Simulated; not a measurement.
**ZrN+ (singlet): trial inputs and their diagnosis**

3 inputs are run for ZrN+ (singlet) as typed; the log has to tell whether the result can be used and what must change.

Program: an electronic-structure code, Gaussian basis. Level of theory: the settings change from run to run. These are calculated values, not measurements.

13 further runs of the same task are left out: 6 for a known fault of the program, 3 that didn't finish, 4 set aside as unsound or not needed.

**1. The system**

The geometry is a PBE0/def2-TZVP stationary point (not a proven minimum). No spin-orbit coupling is included. Elements past krypton take def2 core potentials.

2 atoms, charge 1, spin multiplicity 1.

Atoms are counted from 1 here; the program's logs count them from 0.

Bond lengths: Zr1–N2 1.647 Å.

Geometry (Å):

```xyz
2
charge 1, multiplicity 1
Zr    0.00000    0.00000    0.00000
N     0.00000    0.00000    1.64700
```

**2. Try 1**

Input file in.yaml:

```yaml
crystal:
  periodic: [false, false, false]
  atoms:
    - {symbol: Zr, position_ang: [0.000000, 0.050000, 1.697000]}
    - {symbol: N, position_ang: [0.000000, 0.000000, 1.647000]}
basis:
  gaussian: {orbitals: def2-SVP}
total_charge: 1
magnetization: {spin_polarized: true, initial_magnetization: 0}
correlation: {method: bccd, electrons: outside_noble_gas}
scf: {omitted_lower_state_checks: [cluster_reference]}
output: {forces: true}
```

Command:

```bash
$ dft run in.yaml --threads 1 --pin off --events-out ev --progress --plain --max-ram 2393MiB
```

The program printed:

```text
Functional definition: HF
  name "HF"
  cite "Fock, Z. Phys. 61, 126 (1930) doi:10.1007/BF01340294"
  parent pbe
  exchange = exact_x
  correlation = 0
these checks for a lower state are left out or cut short: cluster_reference
462 factors; integrals over basis functions are off by at most 8.0e-5 eV
mean field evaluation 1: about 13561.8903 eV, gradient 5.7e1 eV
mean field evaluation 2: about 13556.4678 eV, gradient 5.7e1 eV
mean field evaluation 4: about 13552.5179 eV, gradient 1.7e0 eV
mean field evaluation 8: about 13552.5100 eV, gradient 4.9e-7 eV
mean field 13552.50995176 eV, 498.0455545061 hartree, gradient 4.9e-7 eV, S^2 0.000000; 0 other end points of the search recorded, 0 dependent functions left out
5 core orbitals not correlated: weight in the atoms' cores, before any rotation towards them, 0.035 or more for the frozen orbitals, at most 0.015 for the correlated occupied ones
reference 13552.50995176 eV, 498.0455545061 hartree; 4, 4 occupied and 36, 36 virtual orbitals, 462 factors
second order -1.84320343 eV of doubles, -0.00000000 eV of singles
cycle   1  -1.91483157 eV  change   -7.2e-2 eV  update   3.0e-2
cycle   2  -1.94317980 eV  change   -2.8e-2 eV  update   4.3e-3
cycle   3  -1.94440104 eV  change   -1.2e-3 eV  update   1.6e-3
cycle   4  -1.94427506 eV  change    1.3e-4 eV  update   2.8e-4
cycle   5  -1.94429113 eV  change   -1.6e-5 eV  update   6.0e-5
cycle   6  -1.94429289 eV  change   -1.8e-6 eV  update   1.3e-5
cycle   7  -1.94429287 eV  change    1.5e-8 eV  update   3.0e-6
the calculation of the forces begins
Total energy: 13550.56565889 eV, 497.9741030610 hartree
Atom 0 at     0.000000     0.050000     1.697000 Å, force     0.000000 171473.300261 171473.300261 eV/Å
Atom 1 at     0.000000     0.000000     1.647000 Å, force    -0.000000 -171473.300261 -171473.300261 eV/Å
Dipole moment:    -0.000000    -0.220954    -0.220954 e Å
Checks for a lower state left out: cluster_reference
```

Wall time 1.9 s (1 thread of Arm Neoverse V2, shared host).

What is wrong: The run converged, which proves nothing about the input. One atom lies on top of another. The shortest distance is 0.07 Å, against 1.65 Å in the geometry of step 1. Its energy belongs to another geometry. Cure: restore its position.

**3. Try 2**

Input file in.yaml:

```yaml
crystal:
  periodic: [false, false, false]
  atoms:
    - {symbol: Zr, position_ang: [0.000000, 0.000000, 0.000000]}
    - {symbol: N, position_ang: [0.000000, 0.000000, 1.647000]}
basis:
  gaussian: {orbitals: def2-SVP, fitting: {mean_field: def2-universal-jkfit}}
total_charge: 1
magnetization: {spin_polarized: false}
hamiltonian: {pseudopotentials: {relativity: none}}
correlation: {method: ccsd_t, frozen_orbitals: {Zr: 20}}
```

Launched as before.

The program printed:

```text
Functional definition: HF
  name "HF"
  cite "Fock, Z. Phys. 61, 126 (1930) doi:10.1007/BF01340294"
  parent pbe
  exchange = exact_x
  correlation = 0
Error: "frozen_orbitals" has no count for N
```

Run time: 0.03 s. Hardware: 1 thread of Arm Neoverse V2, shared host.

**Diagnosis.** The run was refused. The frozen-orbital counts are incomplete or too large. To mend it, leave frozen_orbitals out, or give each element a count that its core has.

**4. Try 3**

Input file in.yaml:

```yaml
crystal:
  periodic: [false, false, false]
  atoms:
    - {symbol: Zr, position_ang: [0.050000, 0.000000, 1.947000]}
    - {symbol: N, position_ang: [0.000000, 0.000000, 1.647000]}
basis:
  gaussian: {orbitals: def2-SVP}
total_charge: 1
magnetization: {spin_polarized: true, initial_magnetization: 0}
correlation: {method: ccsd_t, electrons: outside_noble_gas, diis_vectors: 2}
output: {forces: true}
```

Same command.

The program printed:

```text
Functional definition: HF
  name "HF"
  cite "Fock, Z. Phys. 61, 126 (1930) doi:10.1007/BF01340294"
  parent pbe
  exchange = exact_x
  correlation = 0
470 factors; integrals over basis functions are off by at most 2.6e-4 eV
mean field evaluation 1: about -677.7898 eV, gradient 6.3e1 eV
mean field evaluation 2: about -680.1838 eV, gradient 6.1e1 eV
mean field evaluation 4: about -688.7464 eV, gradient 2.9e0 eV
mean field evaluation 8: about -688.8375 eV, gradient 2.2e-1 eV
mean field evaluation 16: about -688.8394 eV, gradient 1.3e-6 eV
mean field evaluation 32: about -689.6635 eV, gradient 1.5e-5 eV
mean field evaluation 64: about -689.0103 eV, gradient 8.4e-2 eV
mean field evaluation 96: about -689.0977 eV, gradient 1.3e-1 eV
mean field evaluation 128: about -687.9062 eV, gradient 4.9e-1 eV
mean field evaluation 160: about -688.8394 eV, gradient 3.0e-4 eV
mean field evaluation 192: about -689.0086 eV, gradient 4.5e-1 eV
mean field evaluation 224: about -689.6636 eV, gradient 5.3e-2 eV
mean field evaluation 256: about -689.6635 eV, gradient 1.6e-5 eV
mean field evaluation 288: about -689.1633 eV, gradient 1.1e1 eV
mean field evaluation 320: about -689.0097 eV, gradient 4.1e-4 eV
mean field evaluation 352: about -688.9075 eV, gradient 5.0e0 eV
mean field evaluation 384: about -689.5537 eV, gradient 3.0e0 eV
mean field evaluation 416: about -689.6635 eV, gradient 1.7e-2 eV
mean field evaluation 448: about -686.7474 eV, gradient 2.1e-1 eV
mean field evaluation 480: about -688.8394 eV, gradient 6.1e-4 eV
mean field evaluation 512: about -686.7445 eV, gradient 4.9e-2 eV
mean field evaluation 544: about -685.9007 eV, gradient 3.5e-3 eV
mean field evaluation 576: about -688.4756 eV, gradient 2.1e1 eV
mean field evaluation 608: about -689.0097 eV, gradient 1.5e-2 eV
mean field evaluation 640: about -686.7445 eV, gradient 8.4e-4 eV
mean field evaluation 672: about -686.5066 eV, gradient 9.6e-4 eV
mean field evaluation 704: about -685.9007 eV, gradient 8.3e-4 eV
mean field evaluation 736: about -685.6747 eV, gradient 1.3e-2 eV
mean field evaluation 768: about -683.6540 eV, gradient 1.3e0 eV
mean field evaluation 800: about -683.9511 eV, gradient 2.0e1 eV
mean field evaluation 832: about -688.8386 eV, gradient 4.1e-1 eV
mean field evaluation 864: about -685.9007 eV, gradient 2.1e-3 eV
mean field evaluation 896: about -686.7445 eV, gradient 1.0e-3 eV
mean field evaluation 928: about -685.9506 eV, gradient 8.0e-1 eV
mean field evaluation 960: about -686.5454 eV, gradient 1.2e1 eV
mean field evaluation 992: about -689.2191 eV, gradient 6.9e-1 eV
mean field evaluation 1024: about -689.6635 eV, gradient 9.0e-3 eV
mean field evaluation 1056: about -688.8271 eV, gradient 4.2e-1 eV
mean field evaluation 1088: about -685.8505 eV, gradient 2.5e-1 eV
mean field evaluation 1120: about -685.8568 eV, gradient 2.3e-1 eV
mean field evaluation 1152: about -688.9965 eV, gradient 8.7e-1 eV
mean field evaluation 1184: about -688.4790 eV, gradient 2.5e0 eV
mean field evaluation 1216: about -689.0097 eV, gradient 4.1e-4 eV
mean field evaluation 1248: about -689.0376 eV, gradient 2.0e-1 eV
mean field evaluation 1280: about -688.9990 eV, gradient 1.3e0 eV
mean field evaluation 1312: about -689.0113 eV, gradient 8.8e-1 eV
mean field evaluation 1344: about -687.1080 eV, gradient 3.7e0 eV
mean field evaluation 1376: about -688.3987 eV, gradient 3.5e0 eV
mean field evaluation 1408: about -686.2854 eV, gradient 2.5e0 eV
mean field evaluation 1440: about -686.9933 eV, gradient 3.3e0 eV
mean field evaluation 1472: about -687.4066 eV, gradient 1.1e1 eV
mean field evaluation 1504: about -689.6501 eV, gradient 4.2e-1 eV
mean field evaluation 1536: about -688.2721 eV, gradient 9.1e0 eV
mean field evaluation 1568: about -689.0323 eV, gradient 3.4e-1 eV
mean field evaluation 1600: about -688.8394 eV, gradient 3.7e-3 eV
mean field evaluation 1632: about -688.6353 eV, gradient 2.1e0 eV
mean field evaluation 1664: about -685.5376 eV, gradient 2.4e0 eV
mean field evaluation 1696: about -688.3881 eV, gradient 2.4e0 eV
mean field evaluation 1728: about -685.9007 eV, gradient 5.7e-4 eV
mean field evaluation 1760: about -685.6629 eV, gradient 7.3e-1 eV
mean field -689.66352682 eV, -25.3446671400 hartree, gradient 1.1e-6 eV, S^2 1.004511; 25 other end points of the search recorded, 0 dependent functions left out
determinant -689.66352682 eV, -25.3446671400 hartree, with singles and doubles -692.82760576 eV, -25.4609448963 hartree
determinant -689.09891815 eV, -25.3239181541 hartree, with singles and doubles -692.14155720 eV, -25.4357330768 hartree
determinant -689.00967618 eV, -25.3206385720 hartree, with singles and doubles -691.87690625 eV, -25.4260073336 hartree
determinant -688.83943621 eV, -25.3143823684 hartree, with singles and doubles -692.09267500 eV, -25.4339366889 hartree
determinant -686.74451949 eV, -25.2373955989 hartree, with singles and doubles -689.60212624 eV, -25.3424107102 hartree
determinant -686.50663408 eV, -25.2286534715 hartree, with singles and doubles -689.47768034 eV, -25.3378374078 hartree
5 core orbitals not correlated: weight in the atoms' cores, before any rotation towards them, 0.776 or more for the frozen orbitals, at most 0.195 for the correlated occupied ones
reference -689.66352682 eV, -25.3446671400 hartree; 4, 4 occupied and 36, 36 virtual orbitals, 470 factors
second order -2.97312360 eV of doubles, -0.00000000 eV of singles
cycle   1  -3.15962436 eV  change   -1.6e-1 eV  update   1.7e-2
cycle   2  -3.17317740 eV  change   -1.4e-2 eV  update   7.0e-3
cycle   3  -3.17695093 eV  change   -3.8e-3 eV  update   5.0e-3
cycle   4  -3.18194158 eV  change   -5.0e-3 eV  update   4.3e-3
cycle   5  -3.19152075 eV  change   -9.6e-3 eV  update   3.7e-3
cycle   6  -3.20346431 eV  change   -1.2e-2 eV  update   2.5e-3
cycle   7  -3.20809398 eV  change   -4.6e-3 eV  update   1.2e-3
cycle   8  -3.21005561 eV  change   -2.0e-3 eV  update   6.1e-4
cycle   9  -3.21083596 eV  change   -7.8e-4 eV  update   3.5e-4
cycle  10  -3.21137942 eV  change   -5.4e-4 eV  update   2.0e-4
cycle  11  -3.21149262 eV  change   -1.1e-4 eV  update   1.2e-4
cycle  12  -3.21150631 eV  change   -1.4e-5 eV  update   9.7e-5
cycle  13  -3.21144880 eV  change    5.8e-5 eV  update   8.3e-5
cycle  14  -3.21136761 eV  change    8.1e-5 eV  update   7.0e-5
cycle  15  -3.21123825 eV  change    1.3e-4 eV  update   5.8e-5
cycle  16  -3.21109256 eV  change    1.5e-4 eV  update   4.4e-5
cycle  17  -3.21096654 eV  change    1.3e-4 eV  update   3.0e-5
cycle  18  -3.21090601 eV  change    6.1e-5 eV  update   1.7e-5
cycle  19  -3.21088108 eV  change    2.5e-5 eV  update   9.8e-6
cycle  20  -3.21087189 eV  change    9.2e-6 eV  update   6.3e-6
cycle  21  -3.21086975 eV  change    2.1e-6 eV  update   5.0e-6
cycle  22  -3.21087122 eV  change   -1.5e-6 eV  update   4.4e-6
cycle  23  -3.21087536 eV  change   -4.1e-6 eV  update   3.9e-6
cycle  24  -3.21088145 eV  change   -6.1e-6 eV  update   3.2e-6
cycle  25  -3.21088862 eV  change   -7.2e-6 eV  update   2.5e-6
cycle  26  -3.21089545 eV  change   -6.8e-6 eV  update   1.8e-6
cycle  27  -3.21089956 eV  change   -4.1e-6 eV  update   1.2e-6
cycle  28  -3.21090151 eV  change   -2.0e-6 eV  update   7.2e-7
cycle  29  -3.21090266 eV  change   -1.1e-6 eV  update   4.1e-7
cycle  30  -3.21090283 eV  change   -1.7e-7 eV  update   2.6e-7
perturbative correction -0.10538069 eV, -0.0038726689 hartree
WARN: the results are in doubt because among natural orbitals the method converges to other amplitudes
the calculation of the forces begins
Total energy: -692.97981034 eV, -25.4665383115 hartree
Atom 0 at     0.050000     0.000000     1.947000 Å, force  2385.857238    -0.000000 14315.143426 eV/Å
Atom 1 at     0.000000     0.000000     1.647000 Å, force -2385.857238     0.000000 -14315.143426 eV/Å
Dipole moment:    -0.073993    -0.000000    -0.443959 e Å
In doubt: among natural orbitals the method converges to other amplitudes
```

It took 9 s on 1 thread of Arm Neoverse V2, shared host.

What is wrong: The run converged, which proves nothing about the input. One atom lies on top of another. The shortest distance is 0.30 Å, against 1.65 Å in the geometry of step 1. Its energy belongs to another geometry. Fix: restore its position.

**5. Summary**

| try | level | ended | cause | time |
| --- | --- | --- | --- | --- |
| 1 | BCCD on UHF/def2-SVP | converged | one atom lies on top of another | 1.9 s |
| 2 | CCSD(T) on RHF/def2-SVP | refused | the frozen-orbital counts are incomplete or too large | 0.03 s |
| 3 | CCSD(T) on UHF/def2-SVP | converged | one atom lies on top of another | 9 s |

2 converged, 1 refused. The input that converges on a wrong geometry or spin is the dangerous one: no error points at it, so geometry and ⟨S²⟩ have to be checked.
